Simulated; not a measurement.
# LiTaS2: what a guessed cell relaxes into, part 2 of 3

Aim: relax a trial structure of LiTaS2 and see where it ends.

DFT PBE, scalar-relativistic, plane waves, PAW. The steps go on from the part before.

### Step 4. Coarse relaxation

input.yaml

```yaml
crystal:
  lattice:
    - [1.95409199, 1.12819553, 6.20901709]
    - [-1.95409199, 1.12819553, 6.20901709]
    - [0.0, -2.25639107, 6.20901709]
  atoms:
    - { symbol: Li, position: [0.70462795, 0.70462795, 0.70462795] }
    - { symbol: Ta, position: [0.94776895, 0.94776895, 0.94776895] }
    - { symbol: S, position: [0.33333333, 0.33333333, 0.33333333] }
    - { symbol: S, position: [0.82133993, 0.82133993, 0.82133993] }
basis:
  ecutwfc: 420
kpoints:
  mp_grid: { grid: [6, 6, 6] }
hamiltonian:
  xc: pbe
scf:
  occupations: { method: gaussian, width: 0.1 }
  lower_state_search: "off"
output:
  forces: true
  stress: true
  eigenvalues: true
relax:
  adjacent_minimum: "off"
  f_tol: 0.04
  max_steps: 70
  cell: { stress_tol: 0.4 }
```

The run is started by

```sh
$ dft run input.yaml --threads 1 --pin off --max-ram 2560MiB --backend cpu --events-out ev --progress --plain --runs-dir out
```

Standard output:

```text
Warning: RAYON_NUM_THREADS=1 ignored (pool sized by the plan → 1); use --threads N
basis.fft_grid_basis auto: the FFT boxes are laid along the combinations [[1, 0, -1], [0, 1, -1], [0, 0, 1]] of the cell's own vectors, 3.908, 3.908 and 6.606 Å long. The dense box has 27×27×45 points. Along the cell's own vectors, as sized, it would have 45×45×45, 2.78 times as many. Of the 6 symmetry operations that the crystal satisfies within crystal.symmetry.tolerance (time reversal apart; of a slab, those that keep its plane) the dense box along the cell's own vectors carries 6, and the one as laid loses 4 of those. basis.fft_grid_basis: typed keeps the cell's own vectors: state it where this run's energies or levels are differenced outside the engine with another run's, or held beside a run that keeps those vectors.
Engine: dft, aarch64-unknown-linux-gnu
Pseudopotentials: kind: paw
Pseudopotential: Li, paw, valence charge 3, recommended cutoff 420 eV (normal), Li.paw
Pseudopotential: Ta, paw, valence charge 13, recommended cutoff 420 eV (normal), Ta.paw
Pseudopotential: S, paw, valence charge 6, recommended cutoff 420 eV (normal), S.paw
Functional definition: PBE
  parameter kappa = 0.804
  parameter beta = 0.06672455060314922
  exchange = pbe_x(kappa = kappa, mu = beta*pi^2/3)
  correlation = pbe_c(beta = beta)
Crystal: 4 atoms, lattice volume = 82.130 Å³
Basis set: ecut = 420 eV, 1635 PW (Γ), FFT grids on a1−a3, a2−a3, a3, exchange–correlation on 54×54×90 points (8 copies of the dense FFT grid, shifted against one another)
Bands: 18, of which v1, the nominal top of the filled ones, is band 14 counted from 1 (13 counted from 0)
Symmetry: 6 space group operations
Space group: R3m (ITA 160), of the structure as read, at distance tolerance 4.3e-5 Å
k-points: 32 of 216 (time reversal used)
Non-local potential: Li, projectors of the file, l = 0: 3, l = 1: 2, l = 2: 1
Non-local potential: Ta, projectors of the file, l = 0: 3, l = 1: 2, l = 2: 2, l = 3: 1
Non-local potential: S, projectors of the file, l = 0: 2, l = 1: 2, l = 2: 2
PAW form: soft (Blöchl's): semilocal exchange-correlation on the pseudo side does not see the compensation charge
PAW one-centre angular grid: Li, 110 points (default); XC on 64 Gauss nodes
PAW one-centre angular grid: Ta, 590 points (default); XC on 64 Gauss nodes
PAW one-centre angular grid: S, 110 points (default); XC on 64 Gauss nodes
Initial density: superposition of atomic densities (neutral atoms: chi_scale 0, normalization atom), corrected by the library's trained network
Initial wavefunctions: pseudopotential atomic-orbital guess
Functional: x = pbe(κ = 0.804, μ = 0.2195149727645171), c = pbe(β = 0.06672455060314922)
SCF iter   1: F=—  HF=-11942.800758 eV  |F-HF|=—  |Δ(HF+E_count)|=         —  Δρ=5.93e-3  dr2=7.97e-2  ethr=1.77e-3  ⟨swp⟩=5.4  Hψ=3048  notcnv=0
preconditioner: auto → Kerker (q_TF=auto, 2.280 Å⁻¹)  [metal: Δε(μ)=0.073 eV  Ē_g=7.389 eV  σ=0.100 eV  W_gap=0.38  n_scr=16 (ndim 8)  ℏωp=17.4 eV  f_vac=0.008  D(μ)=0.94/eV (n_scr^D=2)]
SCF iter   2: F=—  HF=-11942.793983 eV  |F-HF|=—  |Δ(HF+E_count)|=   6.78e-3  Δρ=3.33e-3  dr2=2.76e-2  ethr=2.85e-4  ⟨swp⟩=1.0  Hψ=832  notcnv=0
SCF iter   3: F=—  HF=-11942.791023 eV  |F-HF|=—  |Δ(HF+E_count)|=   2.96e-3  Δρ=6.46e-4  dr2=1.73e-3  ethr=9.85e-5  ⟨swp⟩=2.0  Hψ=744  notcnv=0
SCF iter   4: F=—  HF=-11942.790846 eV  |F-HF|=—  |Δ(HF+E_count)|=   1.77e-4  Δρ=2.81e-4  dr2=1.96e-4  ethr=6.19e-6  ⟨swp⟩=2.0  Hψ=700  notcnv=0
SCF iter   5: F=—  HF=-11942.790851 eV  |F-HF|=—  |Δ(HF+E_count)|=   5.04e-6  Δρ=7.49e-5  dr2=8.88e-6  ethr=7.00e-7  ⟨swp⟩=2.0  Hψ=790  notcnv=0
SCF iter   6: F=—  HF=-11942.790861 eV  |F-HF|=—  |Δ(HF+E_count)|=   1.04e-5  Δρ=2.22e-5  dr2=6.74e-7  ethr=3.17e-8  ⟨swp⟩=2.0  Hψ=827  notcnv=0
SCF iter   7: F=-11942.790862 eV  HF=-11942.790862 eV  |F-HF|=2.81e-8  |Δ(HF+E_count)|=   5.10e-7  Δρ=5.24e-6  dr2=2.82e-8  ethr=3.57e-10  ⟨swp⟩=6.0  Hψ=2715  notcnv=0
SCF 1 converged in 7 iterations: F = -11942.790862 eV  dr2 = 2.82e-8
relax step   1: F+E_penalty+E_count = -11942.79086192 eV  Δ(F+E_penalty+E_count) = +0.000e0 eV  max|allowed force component| = 3.283e0 eV/Å  Δτ_max = 0.0000 Å  P = -2.411 GPa  Ω = 82.130 Å³  (7 SCF iters, dr2 threshold 1.00e-7 eV, accepted)
Crystal: 4 atoms, lattice volume = 81.291 Å³
Basis set: ecut = 420 eV, 1599 PW (Γ), FFT grids on a1−a3, a2−a3, a3, exchange–correlation on 54×54×90 points (8 copies of the dense FFT grid, shifted against one another)
Initial density: handed on by an earlier stage of this run
Initial wavefunctions: those handed on with the density
iter 1 solved again at ethr=1.83e-3 eV; its pass at ethr=3.10e-3 eV (dr2=5.13e-1 eV) is discarded
SCF iter   1: F=—  HF=-11943.326289 eV  |F-HF|=—  |Δ(HF+E_count)|=         —  Δρ=1.87e-2  dr2=5.12e-1  ethr=1.83e-3  ⟨swp⟩=1.0  Hψ=4011  notcnv=0
preconditioner: auto → LDOS  [insulator: Δε(μ)=0.440 eV  Ē_g=7.804 eV  σ=0.100 eV  W_gap=0.70  n_scr=16 (ndim 8)  ℏωp=17.5 eV  f_vac=0.014  D(μ)=1.20/eV (n_scr^D=2)  ε∞_Penn≈6.0  β→1.0]
SCF iter   2: F=—  HF=-11943.312785 eV  |F-HF|=—  |Δ(HF+E_count)|=   1.35e-2  Δρ=1.30e-2  dr2=3.75e-1  ethr=1.83e-3  ⟨swp⟩=3.1  Hψ=1201  notcnv=0
SCF iter   3: F=—  HF=-11943.216771 eV  |F-HF|=—  |Δ(HF+E_count)|=   9.60e-2  Δρ=2.23e-3  dr2=7.70e-3  ethr=1.34e-3  ⟨swp⟩=2.9  Hψ=1197  notcnv=0
SCF iter   4: F=—  HF=-11943.215730 eV  |F-HF|=—  |Δ(HF+E_count)|=   1.04e-3  Δρ=5.44e-4  dr2=1.82e-4  ethr=2.75e-5  ⟨swp⟩=2.1  Hψ=846  notcnv=0
SCF iter   5: F=—  HF=-11943.215940 eV  |F-HF|=—  |Δ(HF+E_count)|=   2.10e-4  Δρ=1.25e-4  dr2=1.27e-5  ethr=6.49e-7  ⟨swp⟩=2.3  Hψ=895  notcnv=0
SCF iter   6: F=—  HF=-11943.215947 eV  |F-HF|=—  |Δ(HF+E_count)|=   6.81e-6  Δρ=3.63e-5  dr2=1.29e-6  ethr=4.55e-8  ⟨swp⟩=2.0  Hψ=879  notcnv=0
SCF iter   7: F=-11943.215948 eV  HF=-11943.215948 eV  |F-HF|=4.47e-8  |Δ(HF+E_count)|=   6.25e-7  Δρ=9.40e-6  dr2=7.34e-8  ethr=1.43e-9  ⟨swp⟩=6.8  Hψ=2661  notcnv=0
SCF 2 converged in 7 iterations: F = -11943.215948 eV  dr2 = 7.34e-8
relax step   2: F+E_penalty+E_count = -11943.21594765 eV  Δ(F+E_penalty+E_count) = -4.251e-1 eV  max|allowed force component| = 2.699e0 eV/Å  Δτ_max = 0.1985 Å  P = +4.880 GPa  Ω = 81.291 Å³  energy of the carried Pulay correction = +8.570e-5 eV  (7 SCF iters, dr2 threshold 4.00e-7 eV, accepted)
Crystal: 4 atoms, lattice volume = 82.744 Å³
Basis set: ecut = 420 eV, 1637 PW (Γ), FFT grids on a1−a3, a2−a3, a3, exchange–correlation on 54×54×90 points (8 copies of the dense FFT grid, shifted against one another)
iter 1 solved again at ethr=7.87e-4 eV; its pass at ethr=3.10e-3 eV (dr2=2.20e-1 eV) is discarded
SCF iter   1: F=—  HF=-11943.458648 eV  |F-HF|=—  |Δ(HF+E_count)|=         —  Δρ=9.49e-3  dr2=2.20e-1  ethr=7.87e-4  ⟨swp⟩=1.0  Hψ=3644  notcnv=0
preconditioner: auto → LDOS  [insulator: Δε(μ)=0.512 eV  Ē_g=7.710 eV  σ=0.100 eV  W_gap=0.77  n_scr=16 (ndim 8)  ℏωp=17.3 eV  f_vac=0.016  D(μ)=1.28/eV (n_scr^D=2)  ε∞_Penn≈6.0  β→1.0]
SCF iter   2: F=—  HF=-11943.435485 eV  |F-HF|=—  |Δ(HF+E_count)|=   2.32e-2  Δρ=6.31e-3  dr2=9.03e-2  ethr=7.86e-4  ⟨swp⟩=2.1  Hψ=965  notcnv=0
SCF iter   3: F=—  HF=-11943.419217 eV  |F-HF|=—  |Δ(HF+E_count)|=   1.63e-2  Δρ=8.97e-4  dr2=1.85e-3  ethr=3.23e-4  ⟨swp⟩=2.0  Hψ=884  notcnv=0
SCF iter   4: F=—  HF=-11943.418941 eV  |F-HF|=—  |Δ(HF+E_count)|=   2.76e-4  Δρ=2.14e-4  dr2=6.37e-5  ethr=6.62e-6  ⟨swp⟩=2.0  Hψ=842  notcnv=0
SCF iter   5: F=—  HF=-11943.419050 eV  |F-HF|=—  |Δ(HF+E_count)|=   1.09e-4  Δρ=6.04e-5  dr2=4.78e-6  ethr=2.27e-7  ⟨swp⟩=2.3  Hψ=861  notcnv=0
SCF iter   6: F=-11943.419051 eV  HF=-11943.419051 eV  |F-HF|=1.90e-7  |Δ(HF+E_count)|=   1.25e-6  Δρ=1.73e-5  dr2=2.29e-7  ethr=1.43e-9  ⟨swp⟩=7.0  Hψ=2952  notcnv=0
SCF 3 converged in 6 iterations: F = -11943.419051 eV  dr2 = 2.29e-7
relax step   3: F+E_penalty+E_count = -11943.41905105 eV  Δ(F+E_penalty+E_count) = -2.031e-1 eV  max|allowed force component| = 6.888e-1 eV/Å  Δτ_max = 0.0372 Å  P = -0.535 GPa  Ω = 82.744 Å³  energy of the carried Pulay correction = -6.211e-5 eV  (6 SCF iters, dr2 threshold 4.00e-7 eV, accepted)
[... from here on, the SCF cycles and remarks between the steps are left out ...]
relax step   4: F+E_penalty+E_count = -11943.49155309 eV  Δ(F+E_penalty+E_count) = -7.250e-2 eV  max|allowed force component| = 3.957e-1 eV/Å  Δτ_max = 0.0724 Å  P = +0.023 GPa  Ω = 81.869 Å³  energy of the carried Pulay correction = +2.653e-5 eV  (6 SCF iters, dr2 threshold 4.00e-7 eV, accepted)
relax step   5: F+E_penalty+E_count = -11943.62767053 eV  Δ(F+E_penalty+E_count) = -1.361e-1 eV  max|allowed force component| = 3.848e-1 eV/Å  Δτ_max = 0.1068 Å  P = +0.542 GPa  Ω = 78.409 Å³  energy of the carried Pulay correction = +3.866e-4 eV  (7 SCF iters, dr2 threshold 4.00e-7 eV, accepted)
relax step   6: F+E_penalty+E_count = -11943.52077825 eV  Δ(F+E_penalty+E_count) = +1.069e-1 eV  max|allowed force component| = 1.615e0 eV/Å  Δτ_max = 0.1046 Å  P = +0.675 GPa  Ω = 74.469 Å³  energy of the carried Pulay correction = +8.161e-4 eV  (7 SCF iters, dr2 threshold 4.00e-7 eV, rejected (line search))
relax step   7: F+E_penalty+E_count = -11943.57803354 eV  Δ(F+E_penalty+E_count) = +4.964e-2 eV  max|allowed force component| = 1.204e0 eV/Å  Δτ_max = 0.0926 Å  P = -2.344 GPa  Ω = 78.000 Å³  energy of the carried Pulay correction = +4.302e-4 eV  (10 SCF iters, rejected (line search))
relax step   8: F+E_penalty+E_count = -11943.64847368 eV  Δ(F+E_penalty+E_count) = -2.080e-2 eV  max|allowed force component| = 7.817e-2 eV/Å  Δτ_max = 0.0231 Å  P = -0.182 GPa  Ω = 77.742 Å³  energy of the carried Pulay correction = +4.578e-4 eV  (9 SCF iters, accepted)
relax step   9: F+E_penalty+E_count = -11943.65047646 eV  Δ(F+E_penalty+E_count) = -2.003e-3 eV  max|allowed force component| = 9.939e-2 eV/Å  Δτ_max = 0.0049 Å  P = +0.520 GPa  Ω = 76.676 Å³  energy of the carried Pulay correction = +5.728e-4 eV  (6 SCF iters, dr2 threshold 4.00e-7 eV, accepted)
relax step  10: F+E_penalty+E_count = -11943.65163372 eV  Δ(F+E_penalty+E_count) = -1.157e-3 eV  max|allowed force component| = 1.535e-1 eV/Å  Δτ_max = 0.0120 Å  P = +0.072 GPa  Ω = 77.171 Å³  energy of the carried Pulay correction = +5.193e-4 eV  (7 SCF iters, dr2 threshold 4.00e-7 eV, accepted)
relax step  11: F+E_penalty+E_count = -11943.65204653 eV  Δ(F+E_penalty+E_count) = -4.128e-4 eV  max|allowed force component| = 9.756e-3 eV/Å  Δτ_max = 0.0042 Å  P = -0.018 GPa  Ω = 77.183 Å³  energy of the carried Pulay correction = +5.179e-4 eV  (6 SCF iters, dr2 threshold 4.00e-7 eV, accepted)
Basis set: ecut = 420 eV, 1459 PW (Γ), FFT grids on a1−a3, a2−a3, a3, exchange–correlation on 48×48×108 points (8 copies of the dense FFT grid, shifted against one another)
Initial wavefunctions: pseudopotential atomic-orbital guess (no wavefunctions were taken with the density)
iter 1 solved again at ethr=1.68e-7 eV; its pass at ethr=3.10e-3 eV (dr2=4.70e-5 eV) is discarded
SCF iter   1: F=—  HF=-11943.656678 eV  |F-HF|=—  |Δ(HF+E_count)|=         —  Δρ=4.69e-4  dr2=9.72e-6  ethr=1.68e-7  ⟨swp⟩=3.1  Hψ=4433  notcnv=0
SCF iter   2: F=—  HF=-11943.657285 eV  |F-HF|=—  |Δ(HF+E_count)|=   6.07e-4  Δρ=2.37e-4  dr2=4.29e-6  ethr=3.47e-8  ⟨swp⟩=2.0  Hψ=952  notcnv=0
SCF iter   3: F=—  HF=-11943.657473 eV  |F-HF|=—  |Δ(HF+E_count)|=   1.87e-4  Δρ=1.35e-4  dr2=5.97e-5  ethr=1.53e-8  ⟨swp⟩=2.0  Hψ=995  notcnv=0  recentre
SCF iter   4: F=—  HF=-11943.657481 eV  |F-HF|=—  |Δ(HF+E_count)|=   8.27e-6  Δρ=1.10e-5  dr2=1.38e-7  ethr=1.53e-8  ⟨swp⟩=2.0  Hψ=834  notcnv=0
SCF iter   5: F=—  HF=-11943.657482 eV  |F-HF|=—  |Δ(HF+E_count)|=   9.97e-7  Δρ=5.83e-6  dr2=2.71e-8  ethr=4.95e-10  ⟨swp⟩=2.0  Hψ=801  notcnv=0
SCF iter   6: F=-11943.657482 eV  HF=-11943.657482 eV  |F-HF|=3.64e-9  |Δ(HF+E_count)|=   5.55e-9  Δρ=3.02e-6  dr2=2.11e-9  ethr=9.14e-12  ⟨swp⟩=3.8  Hψ=2328  notcnv=0
SCF 12 converged in 6 iterations: F = -11943.657482 eV  dr2 = 2.11e-9
relax step  12: F+E_penalty+E_count = -11943.65748202 eV  Δ(F+E_penalty+E_count) = -5.435e-3 eV  max|allowed force component| = 1.042e-2 eV/Å  Δτ_max = 0.0000 Å  P = +0.059 GPa  Ω = 77.183 Å³  stress off target by 1.77e-1 GPa  SCF on the basis re-selected at this cell (its energy is not comparable with the rows above)  (6 SCF iters)
basis re-selected at this cell: Δ(F+E_penalty+E_count) = -5.435e-3 eV, ΔP = +0.076 GPa vs the last step (what re-selecting the basis moved, of the pressure what is left beyond the Pulay correction that the steps carried, after the strain that the cell walked since its last selection, with what the two solves' SCF thresholds leave and, on support functions, any second-order correction that the steps lacked; it is no measure of the basis error at this ecutwfc). The dense FFT grid was sized anew with the basis: this SCF ran on 24×24×54 points, the steps before it on 27×27×45, so part of this shift can come from that change (see relax.cell in the input reference). This SCF's stress stands 1.77e-1 GPa from its target on what of the cell is left free (relax.cell.stress_tol is 4.00e-1 GPa) and its largest allowed force component is 1.04e-2 eV/Å (relax.f_tol is 4.00e-2 eV/Å): within both
SCF converged after 6 iterations
Free energy (F): -11943.657482 eV
Harris-Foulkes:  -11943.657482 eV  (|F-HF|=3.64e-9)
Internal energy: -11943.657411 eV  (E = F + TS)
E sigma→0 (E₀):  -11943.657447 eV
Entropy (-TS):   -0.000071 eV (-0.018 meV/atom)
Fermi energy:    8.229251 eV
--- Per-component energies (eV) ---
  E_band       = -314.207303
  E_kinetic    = 601.848969
  E_local      = -1706.028985  (includes V_loc(G=0)·N_el)
  E_nonlocal   = 37.790733
  E_hartree    = 640.007838
  E_xc         = -423.131980
  E_vxc        = -392.315606  (∫ρ·V_xc dr)
  E_paw        = -9618.214540  (= ΣΔE_a)
  E_vpaw       = -135.518446  (= ΣTr[D̂ρ^β])
  E_aug_tail   = 0.000181  (compensation charges beyond the density's cutoff)
  E_ewald      = -1475.929628
  E_smearing   = -0.000071  (= −TS)
  E_closure    = 0.000000  (closes the sum)
  Σ components = -11943.657482   (vs F -11943.657482, Δ=0.00e0)
--- Forces (eV/Å), atoms counted from 1 ---
  atom   1  Li     0.00000000    -0.00000000     0.00362626
  atom   2  Ta     0.00000000     0.00000000    -0.01042055
  atom   3  S      0.00000000    -0.00000000     0.00078610
  atom   4  S     -0.00000000    -0.00000000     0.00600946
  max |Σ_I F_I| component: 1.26e-6 eV/Å
--- Stress (GPa, compression-positive) ---
       -0.000529       0.000000       0.000000
        0.000000      -0.000529      -0.000000
        0.000000      -0.000000       0.177165
  P = ⅓ Tr σ = 0.0587 GPa (0.587 kbar)
--- Band table (eV; the first three rows and the last of 32) ---
  k-point 0: bands = ["-60.4713", "-38.5386", "-27.0541", "-26.8783", "-26.8783", "-6.5782", "-4.6666", "1.7670", "3.9241", "4.8706", "4.8706", "7.3088", "7.3088", "7.3987", "9.0474", "9.0474", "10.8640", "10.8640"]
  k-point 1: bands = ["-60.4694", "-38.5377", "-27.0469", "-26.9244", "-26.8894", "-6.3470", "-4.4914", "2.1555", "3.5683", "4.3784", "4.7302", "6.0327", "7.1994", "7.7288", "8.7707", "9.2353", "10.4688", "11.0107"]
  k-point 2: bands = ["-60.4657", "-38.5361", "-27.0338", "-27.0138", "-26.9115", "-5.8279", "-4.0941", "2.1868", "2.9246", "4.3941", "4.4671", "4.6330", "7.0393", "7.0959", "8.7998", "10.0328", "10.7143", "11.0274"]
  k-point 31: bands = ["-60.4713", "-38.5386", "-27.0542", "-26.8783", "-26.8783", "-6.5605", "-4.7107", "1.9882", "3.7390", "4.8641", "4.8641", "7.2137", "7.3423", "7.3423", "9.0880", "9.0880", "10.6728", "10.6728"]
--- Relaxed structure (11 steps of the walk, 9 accepted, 1 SCFs on fresh bases) ---
  F+E_penalty+E_count = -11943.65748202 eV   max|allowed force component| = 1.042e-2 eV/Å   (the final SCF, on the basis selected at the relaxed cell)
  cell:  # Å, volume = 77.1833 Å³
    - [1.7270099604634492, 0.9970896635614858, 7.470386500492873]
    - [-1.7270099604634492, 0.9970896635614858, 7.470386500492873]
    - [1.9407567299545093e-17, -1.994179333138727, 7.470386499689937]
  atoms:
    - { symbol: Li, position: [0.7244115169449211, 0.7244115169449211, 0.7244115169449208] }
    - { symbol: Ta, position: [0.925671094334909, 0.925671094334909, 0.9256710943349088] }
    - { symbol: S, position: [0.32893262304831106, 0.32893262304831106, 0.32893262304831095] }
    - { symbol: S, position: [0.8280549256718596, 0.8280549256718596, 0.8280549256718595] }
```

Run time: 66 s. Hardware: 1 thread of Arm Neoverse V2, shared host; peak memory 0.38 GiB.

Step by step:

| step | E - E(step 1) (eV/cell) | largest force component (eV/Å) | pressure (GPa) | volume (Å³) |
| --- | --- | --- | --- | --- |
| 1 | 0.0000 | 3.2833 | -2.41 | 82.13 |
| 2 | -0.4251 | 2.6989 | 4.88 | 81.29 |
| 3 | -0.6282 | 0.6888 | -0.54 | 82.74 |
| 4 | -0.7007 | 0.3957 | 0.02 | 81.87 |
| 5 | -0.8368 | 0.3848 | 0.54 | 78.41 |
| 6 | -0.7299 | 1.6146 | 0.67 | 74.47 |
| 7 | -0.7872 | 1.2043 | -2.34 | 78.00 |
| 8 | -0.8576 | 0.0782 | -0.18 | 77.74 |
| 9 | -0.8596 | 0.0994 | 0.52 | 76.68 |
| 10 | -0.8608 | 0.1535 | 0.07 | 77.17 |
| 11 | -0.8612 | 0.0098 | -0.02 | 77.18 |
| 12 | -0.8666 | 0.0104 | 0.06 | 77.18 |

Step 1 is the start. Step 12 repeats the geometry before it on a plane-wave basis chosen anew for that cell, so its energy need not be comparable with the rows above. Steps 6, 7 were tried and not accepted.

Lengths and angles in the start's conventional setting:

|  | before | after | change |
| --- | --- | --- | --- |
| a (Å) | 3.908 | 3.454 | -11.6 % |
| b (Å) | 3.908 | 3.454 | -11.6 % |
| c (Å) | 18.627 | 22.411 | +20.3 % |
| volume (Å³/atom) | 20.53 | 19.30 | -6.0 % |
| shortest distance (Å) | 2.174 | 2.188 | +0.6 % |
| space group (0.01 Å) | R3m | R3m | same |

Forces and stress were held to the start's 6 operations: a distortion of lower symmetry was not tested.

(Part 2 of 3 ends here.)
